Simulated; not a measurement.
# YAu: single points about a listed cell

Aim: see how energy, forces, stress and gap of YAu answer to distortions along a subgroup's directions, distortions that keep the symmetry. Nothing is relaxed unless a step says so.

Computed with an electronic-structure code (DFT PBE, scalar-relativistic, plane waves, PAW, unless a step's input says otherwise).

## (1) The system as given

The structure is cubic, space group Pm-3m (No. 221). The conventional cell has a = 3.559 Å, b = 3.559 Å, c = 3.559 Å, α = 90.00°, β = 90.00°, γ = 90.00°. Y (site symmetry m-3m) has 8 Au at 3.08 Å as nearest neighbours. Au (site symmetry m-3m) is surrounded by 8 Y at 3.08 Å.

As a file:

```cif
data_structure
_symmetry_space_group_name_H-M 'Pm-3m'
_symmetry_Int_Tables_number 221
_cell_length_a 3.5590
_cell_length_b 3.5590
_cell_length_c 3.5590
_cell_angle_alpha 90.000
_cell_angle_beta 90.000
_cell_angle_gamma 90.000
_cell_volume 45.08
loop_
_atom_site_label
_atom_site_type_symbol
_atom_site_symmetry_multiplicity
_atom_site_Wyckoff_symbol
_atom_site_fract_x
_atom_site_fract_y
_atom_site_fract_z
_atom_site_occupancy
Y1 Y 1 b 0.50000 0.50000 0.50000 1
Au1 Au 1 a 0.00000 0.00000 0.00000 1
```

The structure comes from the Crystallography Open Database.

## (2) Strain and moves within a subgroup

Against the listed cell: strain xx, yy, zz, yz, xz, xy = +0.5, -5.5, +0.5, +0.0, +0.0, +0.0 %; atoms moved by 0.06 Å root mean square, at most 0.06 Å.

input.yaml reads:

```yaml
crystal:
  lattice:
    - [3.57839655, 0.0, 0.0]
    - [0.0, 3.36485655, 0.0]
    - [0.0, 0.0, 3.57839655]
  atoms:
    - { symbol: "Y", position: [0.5, 0.4831413318, 0.5] }
    - { symbol: Au, position: [0.0, 0.0168586682, 0.0] }
basis:
  ecutwfc: 420
kpoints:
  mp_grid: { grid: [10, 12, 10] }
hamiltonian:
  xc: pbe
scf:
  occupations: { method: gaussian, width: 0.1 }
output:
  forces: true
  stress: true
  eigenvalues: true
```

What it wrote (excerpt; [...] marks lines left out):

```text
Warning: RAYON_NUM_THREADS=1 ignored (pool sized by the plan → 1); use --threads N
[...]
Pseudopotentials: kind: paw
Pseudopotential: Y, paw, valence charge 11, recommended cutoff 420 eV (normal), Y.paw
Pseudopotential: Au, paw, valence charge 19, recommended cutoff 420 eV (normal), Au.paw
Functional definition: PBE
[...]
Crystal: 2 atoms, lattice volume = 43.087 Å³
Basis set: ecut = 420 eV, 839 PW (Γ), exchange–correlation on 48×48×48 points (8 copies of the dense FFT grid, shifted against one another)
Bands: 19, of which v1, the nominal top of the filled ones, is band 15 counted from 1 (14 counted from 0)
Symmetry: 8 space group operations
Space group: P4mm (ITA 99), of the structure as read, at distance tolerance 3.5e-5 Å
k-points: 147 of 1200 (time reversal used)
[...]
SCF iter   1: F=—  HF=-16999.611450 eV  |F-HF|=—  |Δ(HF+E_count)|=         —  Δρ=1.54e-3  dr2=9.16e-4  ethr=1.77e-3  ⟨swp⟩=4.5  Hψ=11143  notcnv=0
[...]
SCF iter   6: F=-16999.612839 eV  HF=-16999.612839 eV  |F-HF|=2.55e-9  |Δ(HF+E_count)|=   1.62e-9  Δρ=3.33e-6  dr2=5.06e-9  ethr=1.60e-10  ⟨swp⟩=2.4  Hψ=9628  notcnv=0
[...]
SCF converged after 6 iterations
Free energy (F): -16999.612839 eV
[...]
E sigma→0 (E₀):  -16999.609600 eV
Entropy (-TS):   -0.006478 eV (-3.239 meV/atom)
Fermi energy:    16.020351 eV
[...]
--- Forces (eV/Å), atoms counted from 1 ---
  atom   1  Y      0.00000000     0.37720459     0.00000000
  atom   2  Au    -0.00000000    -0.37720503    -0.00000000
[...]
--- Stress (GPa, compression-positive) ---
        7.753408      -0.000000      -0.000000
       -0.000000      11.816815       0.000000
       -0.000000       0.000000       7.753408
  P = ⅓ Tr σ = 9.1079 GPa (91.079 kbar)
--- Band table (eV; the first three rows and the last of 147) ---
  k-point 0: bands = ["-90.2432", "-41.6571", "-41.6571", "-41.6287", "-26.8476", "-6.7307", "-6.7307", "-6.6339", "8.2430", "10.0585", "10.0962", "11.2822", "11.5295", "11.5295", "16.6781", "17.1751", "20.6363", "20.7778", "20.7778"]
[...]
```

Run time: 4.5 s. Hardware: 1 thread of an x86-64 CPU, shared host; peak memory 0.46 GiB.

Sizes of the forces (eV/Å): Y1 0.38, Au2 0.38.

## (3) Strain and moves within the space group

The change: strain xx, yy, zz, yz, xz, xy = +1.5, +1.5, +1.5, +0.0, +0.0, +0.0 %.

input.yaml reads:

```yaml
crystal:
  lattice:
    - [3.61334593, 0.0, 0.0]
    - [0.0, 3.61334593, 0.0]
    - [0.0, 0.0, 3.61334593]
  atoms:
    - { symbol: "Y", position: [0.5, 0.5, 0.5] }
    - { symbol: Au, position: [0.0, 0.0, 0.0] }
basis:
  ecutwfc: 420
kpoints:
  mp_grid: { grid: [12, 12, 12] }
hamiltonian:
  xc: pbe
scf:
  occupations: { method: gaussian, width: 0.1 }
output:
  forces: true
  stress: true
  eigenvalues: true
```

What it wrote (excerpt; [...] marks lines left out):

```text
Warning: RAYON_NUM_THREADS=1 ignored (pool sized by the plan → 1); use --threads N
[...]
[... 4 set-up lines as earlier in the session ...]
[...]
Crystal: 2 atoms, lattice volume = 47.177 Å³
Basis set: ecut = 420 eV, 925 PW (Γ), exchange–correlation on 50×50×50 points (8 copies of the dense FFT grid, shifted against one another)
Bands: 19, of which v1, the nominal top of the filled ones, is band 15 counted from 1 (14 counted from 0)
Symmetry: 48 space group operations
Space group: Pm-3m (ITA 221), of the structure as read, at distance tolerance 3.6e-5 Å
k-points: 84 of 1728
[...]
SCF iter   1: F=—  HF=-16999.754809 eV  |F-HF|=—  |Δ(HF+E_count)|=         —  Δρ=1.88e-3  dr2=2.03e-3  ethr=1.77e-3  ⟨swp⟩=4.7  Hψ=6362  notcnv=0
[...]
SCF iter   6: F=-16999.755862 eV  HF=-16999.755862 eV  |F-HF|=1.26e-9  |Δ(HF+E_count)|=   1.69e-8  Δρ=3.11e-6  dr2=4.24e-9  ethr=1.88e-10  ⟨swp⟩=2.4  Hψ=5577  notcnv=0
[...]
SCF converged after 6 iterations
Free energy (F): -16999.755862 eV
[...]
E sigma→0 (E₀):  -16999.754363 eV
Entropy (-TS):   -0.002999 eV (-1.500 meV/atom)
Fermi energy:    14.421334 eV
[...]
--- Forces (eV/Å), atoms counted from 1 ---
  atom   1  Y      0.00000000    -0.00000000     0.00000000
  atom   2  Au    -0.00000000     0.00000000     0.00000000
[...]
--- Stress (GPa, compression-positive) ---
       -0.635630       0.000000       0.000000
        0.000000      -0.635630       0.000000
       -0.000000       0.000000      -0.635630
  P = ⅓ Tr σ = -0.6356 GPa (-6.356 kbar)
--- Band table (eV; the first three rows and the last of 84) ---
  k-point 0: bands = ["-91.6315", "-43.0317", "-43.0317", "-43.0317", "-28.7680", "-8.6239", "-8.6239", "-8.6239", "7.0396", "8.9353", "8.9353", "10.0658", "10.0658", "10.0658", "15.2541", "15.2541", "18.6300", "18.6300", "18.6300"]
[...]
```

Run time: 2.4 s. Hardware: 1 thread of an x86-64 CPU, shared host; peak memory 0.41 GiB.

## (4) Strain and moves within a subgroup

What differs from the listed cell: strain xx, yy, zz, yz, xz, xy = +0.7, +6.7, +6.7, +0.0, +0.0, +0.0 %.

input.yaml reads:

```yaml
crystal:
  lattice:
    - [3.58291648, 0.0, 0.0]
    - [0.0, 3.79645648, 0.0]
    - [0.0, 0.0, 3.79645648]
  atoms:
    - { symbol: "Y", position: [0.5, 0.5, 0.5] }
    - { symbol: Au, position: [0.0, 0.0, 0.0] }
basis:
  ecutwfc: 420
kpoints:
  mp_grid: { grid: [10, 10, 10] }
hamiltonian:
  xc: pbe
scf:
  occupations: { method: gaussian, width: 0.1 }
output:
  forces: true
  stress: true
  eigenvalues: true
```

What it wrote (excerpt; [...] marks lines left out):

```text
Warning: RAYON_NUM_THREADS=1 ignored (pool sized by the plan → 1); use --threads N
[...]
[... 4 set-up lines as earlier in the session ...]
[...]
Crystal: 2 atoms, lattice volume = 51.641 Å³
Basis set: ecut = 420 eV, 995 PW (Γ), exchange–correlation on 48×54×54 points (8 copies of the dense FFT grid, shifted against one another)
Bands: 19, of which v1, the nominal top of the filled ones, is band 15 counted from 1 (14 counted from 0)
Symmetry: 16 space group operations
Space group: P4/mmm (ITA 123), of the structure as read, at distance tolerance 3.7e-5 Å
k-points: 126 of 1000
[...]
SCF iter   1: F=—  HF=-16999.622727 eV  |F-HF|=—  |Δ(HF+E_count)|=         —  Δρ=1.99e-3  dr2=3.33e-3  ethr=1.77e-3  ⟨swp⟩=4.7  Hψ=9513  notcnv=0
[...]
SCF iter   6: F=-16999.623323 eV  HF=-16999.623323 eV  |F-HF|=2.91e-9  |Δ(HF+E_count)|=   1.19e-7  Δρ=6.24e-6  dr2=2.20e-8  ethr=3.33e-10  ⟨swp⟩=5.0  Hψ=9379  notcnv=0
[...]
SCF converged after 6 iterations
Free energy (F): -16999.623323 eV
[...]
E sigma→0 (E₀):  -16999.620001 eV
Entropy (-TS):   -0.006644 eV (-3.322 meV/atom)
Fermi energy:    12.857012 eV
[...]
--- Forces (eV/Å), atoms counted from 1 ---
  atom   1  Y     -0.00000000    -0.00000000     0.00000000
  atom   2  Au    -0.00000000     0.00000000     0.00000000
[...]
--- Stress (GPa, compression-positive) ---
       -4.284404       0.000000       0.000000
        0.000000      -7.809557       0.000000
        0.000000       0.000000      -7.809557
  P = ⅓ Tr σ = -6.6345 GPa (-66.345 kbar)
--- Band table (eV; the first three rows and the last of 126) ---
  k-point 0: bands = ["-92.8892", "-44.2955", "-44.2955", "-44.2763", "-30.5537", "-10.4195", "-10.4195", "-10.3709", "5.9649", "7.8678", "7.8709", "8.7152", "8.8696", "8.8696", "13.4802", "13.7911", "16.6066", "16.7602", "16.7602"]
[...]
```

Run time: 3.4 s. Hardware: 1 thread of an x86-64 CPU, shared host; peak memory 0.45 GiB.

## (5) Results

```
step                                     case  energy (meV/atom)  pressure (GPa)  largest force (eV/Å)  gap on the mesh (eV)
   2       strain and moves within a subgroup               +0.0             9.1                  0.38                  0.00
   3  strain and moves within the space group             -72.4*            -0.6                  0.00                  0.00
   4       strain and moves within a subgroup              -5.2*            -6.6                  0.00                  0.00
```

Energies are counted from step 2, with the smearing taken to zero; a star marks another k mesh, which blurs the difference by a few meV. A gap of 0.00 means a metal on the mesh.

The distorted cells of the listed formula and level are metallic on the mesh. These runs have no spin-orbit coupling; with Au it would split and shift bands.
